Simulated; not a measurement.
# Sr: single points about a listed cell, part 2 of 2

How do energy, forces, pressure and gap of Sr change under further strains and shifts, distortions that keep the symmetry, other functionals? Each case is one self-consistent run.

DFT PBEsol, scalar-relativistic, plane waves, PAW. The steps go on from the part before.

### 7 Another functional, on a distorted cell: r2SCAN

The COD cell was measured well above room temperature, so it is larger than a cold one.

Against the listed cell: strain xx, yy, zz, yz, xz, xy = -2.7, -2.7, -2.7, +0.0, +0.0, +0.0 %.

Input file input.yaml:

```yaml
crystal:
  lattice:
    - [-2.35906425, 2.35906425, 2.35906425]
    - [2.35906425, -2.35906425, 2.35906425]
    - [2.35906425, 2.35906425, -2.35906425]
  atoms:
    - { symbol: Sr, position: [0.0, 0.0, 0.0] }
basis:
  ecutwfc: 500
kpoints:
  mp_grid: { grid: [12, 12, 12] }
hamiltonian:
  xc: r2scan
scf:
  occupations: { method: gaussian, width: 0.1 }
output:
  forces: true
  stress: true
  eigenvalues: true
```

Run with:

```sh
dft run input.yaml --threads 1 --pin off --max-ram 1331MiB --backend cpu --events-out ev --progress --plain --runs-dir out
```

The program printed (excerpt; [...] marks lines left out):

```text
Warning: RAYON_NUM_THREADS=1 ignored (pool sized by the plan → 1); use --threads N
[...]
Pseudopotentials: kind: paw
Pseudopotential: Sr, paw, valence charge 10, recommended cutoff 500 eV (meta_gga), Sr.paw
Functional definition: r2SCAN
[...]
Crystal: 1 atoms, lattice volume = 52.515 Å³
Basis set: ecut = 500 eV, 1289 PW (Γ), exchange–correlation on 120×120×120 points (64 copies of the dense FFT grid, shifted against one another)
Bands: 9, of which v1, the nominal top of the filled ones, is band 5 counted from 1 (4 counted from 0)
Symmetry: 48 space group operations
Space group: Im-3m (ITA 229), of the structure as read, at distance tolerance 3.7e-5 Å
k-points: 72 of 1728
[...]
SCF iter   1: F=—  HF=-3555.070157 eV  |F-HF|=—  |Δ(HF+E_count)|=         —  Δρ=2.42e-3  dr2=3.18e-3  dr2_τ=2.17e-3  ethr=1.77e-3  ⟨swp⟩=6.6  Hψ=5889  notcnv=0
[...]
SCF iter   6: F=-3555.099574 eV  HF=-3555.099574 eV  |F-HF|=1.24e-7  |Δ(HF+E_count)|=   4.28e-8  Δρ=1.81e-5  dr2=8.85e-8  dr2_τ=2.22e-8  ethr=1.00e-9  ⟨swp⟩=7.7  Hψ=4017  notcnv=0
[...]
SCF converged after 6 iterations
Free energy (F): -3555.099574 eV
[...]
E sigma→0 (E₀):  -3555.096252 eV
Entropy (-TS):   -0.006644 eV (-6.644 meV/atom)
Fermi energy:    5.443410 eV
[...]
--- Forces (eV/Å), atoms counted from 1 ---
  atom   1  Sr     0.00000000    -0.00000000     0.00000000
[...]
--- Stress (GPa, compression-positive) ---
        0.668931      -0.000000       0.000000
        0.000000       0.668931      -0.000000
       -0.000000      -0.000000       0.668931
  P = ⅓ Tr σ = 0.6689 GPa (6.689 kbar)
--- Band table (eV; the first three rows and the last of 72) ---
  k-point 0: bands = ["-32.4191", "-13.6705", "-13.6705", "-13.6705", "1.5203", "8.2549", "8.2549", "8.2549", "9.6468"]
[...]
```

It took 20 s on 1 thread of an x86-64 CPU, shared host; peak memory 0.44 GiB.

### 8 A distortion that keeps the symmetry

What differs from the listed cell: strain xx, yy, zz, yz, xz, xy = +3.6, +3.6, +3.6, +0.0, +0.0, +0.0 %.

Input file input.yaml:

```yaml
crystal:
  lattice:
    - [-2.51295475, 2.51295475, 2.51295475]
    - [2.51295475, -2.51295475, 2.51295475]
    - [2.51295475, 2.51295475, -2.51295475]
  atoms:
    - { symbol: Sr, position: [0.0, 0.0, 0.0] }
basis:
  ecutwfc: 420
kpoints:
  mp_grid: { grid: [12, 12, 12] }
hamiltonian:
  xc: pbesol
scf:
  occupations: { method: gaussian, width: 0.1 }
output:
  forces: true
  stress: true
  eigenvalues: true
  populations: true
  write_density: true
  write_potential: true
  elf: true
  volumetric_format: npy
```

Run with:

```sh
dft run input.yaml --threads 1 --pin off --max-ram 1331MiB --backend cpu --events-out ev --progress --plain --runs-dir out
```

The program printed (excerpt; [...] marks lines left out):

```text
Warning: RAYON_NUM_THREADS=1 ignored (pool sized by the plan → 1); use --threads N
[...]
[... 3 set-up lines as earlier in the session ...]
[...]
Crystal: 1 atoms, lattice volume = 63.477 Å³
Basis set: ecut = 420 eV, 1253 PW (Γ), exchange–correlation on 60×60×60 points (8 copies of the dense FFT grid, shifted against one another)
Bands: 9, of which v1, the nominal top of the filled ones, is band 5 counted from 1 (4 counted from 0)
[... 2 set-up lines as earlier in the session ...]
k-points: 72 of 1728
[...]
SCF iter   1: F=—  HF=-3492.126656 eV  |F-HF|=—  |Δ(HF+E_count)|=         —  Δρ=1.14e-3  dr2=2.72e-4  ethr=1.77e-3  ⟨swp⟩=6.9  Hψ=5707  notcnv=0
[...]
SCF iter   6: F=-3492.127430 eV  HF=-3492.127430 eV  |F-HF|=1.94e-9  |Δ(HF+E_count)|=  2.82e-10  Δρ=4.67e-6  dr2=5.73e-9  ethr=3.17e-10  ⟨swp⟩=8.2  Hψ=4590  notcnv=0
[...]
SCF converged after 6 iterations
Free energy (F): -3492.127430 eV
[...]
E sigma→0 (E₀):  -3492.122895 eV
Entropy (-TS):   -0.009072 eV (-9.072 meV/atom)
Fermi energy:    4.100329 eV
[...]
--- Forces (eV/Å), atoms counted from 1 ---
  atom   1  Sr     0.00000000    -0.00000000     0.00000000
[...]
--- Stress (GPa, compression-positive) ---
       -1.832878      -0.000000       0.000000
       -0.000000      -1.832878       0.000000
        0.000000      -0.000000      -1.832878
  P = ⅓ Tr σ = -1.8329 GPa (-18.329 kbar)
--- Band table (eV; the first three rows and the last of 72) ---
  k-point 0: bands = ["-32.7553", "-14.6701", "-14.6701", "-14.6701", "0.6357", "6.2551", "6.2551", "6.2551", "7.4325"]
[...]
--- Löwdin populations: 1 site ---
  site symbol       q [e]
     0     Sr      9.5569
  spilling = 0.044313 (of n_electrons = 10.000000)
```

Wall time 15 s (1 thread of an x86-64 CPU, shared host); peak memory 0.34 GiB.

By site:

```csv
atom,Löwdin electrons
Sr1,9.56
```

The Löwdin counts miss 0.44 of the 10 electrons, which the atomic orbitals do not span, so they are no charges.

Axes a, b and c in the maps are those of this run's conventional cell (a, b, c = 5.026, 5.026, 5.026 Å).

Density in a lattice plane of the grid's cell (edges 5.03 and 5.03 Å, at 0.000 of the third edge), which holds Sr.

Ten even steps from ' ' (0.03 e/Å³) to '@' (2.64 e/Å³):
```
##@@@@##--..                          ..--##@@@@
@@@@##==::                              ::==##@@
++++--::..                              ..::--++
::....                                      ....
                                                
                                                
                                                
                                                
                                                
                                                
                                                
                                                
                                                
                                                
                                                
::....                                      ....
++++--::..                              ..::--++
@@@@##==::                              ::==##@@
##@@@@##--..                          ..--##@@@@
==**@@%%==..                          ..==%%@@**
```
Columns run along the first of these edges and rows up along the second, over one cell in 24 and 20 even steps from the bottom left corner. Atoms in the plane (fractional): Sr at (0.00, 0.00).

ELF in the same plane.

Ten even steps from '0' (0.00) to '9' (0.86):
```
248996211245554211269984
889985101245554210158998
999852101355655310125899
876421012456665421012467
332100124556665542100123
000011245566666554211000
111223455566666555432211
333445556665556665554433
555555666655555666655555
555666666655555666666655
555555666655555666655555
333445556665556665554433
111223455566666555432211
000011245566666554211000
332100124556665542100123
876421012456665421012467
999852101355655310125899
889985101245554210158998
248996211245554211269984
016997311245554211379961
```
Columns run along the first of these edges and rows up along the second, over one cell in 24 and 20 even steps from the bottom left corner. Atoms in the plane (fractional): Sr at (0.00, 0.00).

Both are smooth fields of the valence electrons: close to the nuclei they are not physical.

Outside the cores ELF peaks at 0.53 between the atoms, 2.8 Å from Sr.

### 9 A change within the space group

What differs from the listed cell: strain xx, yy, zz, yz, xz, xy = +3.8, +3.8, +3.8, +0.0, +0.0, +0.0 %.

Input file input.yaml:

```yaml
crystal:
  lattice:
    - [-2.51664075, 2.51664075, 2.51664075]
    - [2.51664075, -2.51664075, 2.51664075]
    - [2.51664075, 2.51664075, -2.51664075]
  atoms:
    - { symbol: Sr, position: [0.0, 0.0, 0.0] }
basis:
  ecutwfc: 420
kpoints:
  mp_grid: { grid: [12, 12, 12] }
hamiltonian:
  xc: pbesol
scf:
  occupations: { method: gaussian, width: 0.1 }
output:
  forces: true
  stress: true
  eigenvalues: true
```

Run with:

```sh
dft run input.yaml --threads 1 --pin off --max-ram 1331MiB --backend cpu --events-out ev --progress --plain --runs-dir out
```

The program printed (excerpt; [...] marks lines left out):

```text
Warning: RAYON_NUM_THREADS=1 ignored (pool sized by the plan → 1); use --threads N
[...]
[... 3 set-up lines as earlier in the session ...]
[...]
Crystal: 1 atoms, lattice volume = 63.756 Å³
Basis set: ecut = 420 eV, 1253 PW (Γ), exchange–correlation on 60×60×60 points (8 copies of the dense FFT grid, shifted against one another)
Bands: 9, of which v1, the nominal top of the filled ones, is band 5 counted from 1 (4 counted from 0)
[... 2 set-up lines as earlier in the session ...]
k-points: 72 of 1728
[...]
SCF iter   1: F=—  HF=-3492.123471 eV  |F-HF|=—  |Δ(HF+E_count)|=         —  Δρ=1.14e-3  dr2=2.82e-4  ethr=1.77e-3  ⟨swp⟩=6.9  Hψ=5702  notcnv=0
[...]
SCF iter   6: F=-3492.124212 eV  HF=-3492.124212 eV  |F-HF|=2.27e-9  |Δ(HF+E_count)|=  1.54e-10  Δρ=4.96e-6  dr2=6.71e-9  ethr=3.49e-10  ⟨swp⟩=4.1  Hψ=3212  notcnv=0
[...]
SCF converged after 6 iterations
Free energy (F): -3492.124212 eV
[...]
E sigma→0 (E₀):  -3492.119651 eV
Entropy (-TS):   -0.009122 eV (-9.122 meV/atom)
Fermi energy:    4.073808 eV
[...]
--- Forces (eV/Å), atoms counted from 1 ---
  atom   1  Sr     0.00000000    -0.00000000     0.00000000
[...]
--- Stress (GPa, compression-positive) ---
       -1.854470      -0.000000       0.000000
       -0.000000      -1.854470      -0.000000
        0.000000      -0.000000      -1.854470
  P = ⅓ Tr σ = -1.8545 GPa (-18.545 kbar)
--- Band table (eV; the first three rows and the last of 72) ---
  k-point 0: bands = ["-32.7913", "-14.7063", "-14.7063", "-14.7063", "0.6163", "6.2233", "6.2233", "6.2233", "7.3959"]
[...]
```

Wall time 9.4 s (1 thread of an x86-64 CPU, shared host); peak memory 0.34 GiB.

### 10 Results

This closing draws on all 2 parts.

| step | case | energy (meV/atom) | pressure (GPa) | largest force (eV/Å) | gap on the mesh (eV) |
| --- | --- | --- | --- | --- | --- |
| 2 | a distortion of lower symmetry | +0.0 | 0.1 | 0.00 | 0.00 |
| 3 | a distortion that keeps the symmetry | +87.3 | -1.8 | 0.00 | 0.00 |
| 5 | a distortion that keeps the symmetry | +17.4 | -1.0 | 0.00 | 0.00 |
| 7 | another functional, on a distorted cell: r2SCAN | n/a | 0.7 | 0.00 | 0.00 |
| 8 | a distortion that keeps the symmetry | +87.4 | -1.8 | 0.00 | 0.00 |
| 9 | a change within the space group | +90.6 | -1.9 | 0.00 | 0.00 |

Energies are counted from step 2, with the smearing taken to zero. Other atoms or functionals have another zero of energy (n/a). A gap of 0.00 means none on the mesh at this level.

What this shows: The distorted cells of the listed formula and level show no gap on the mesh.
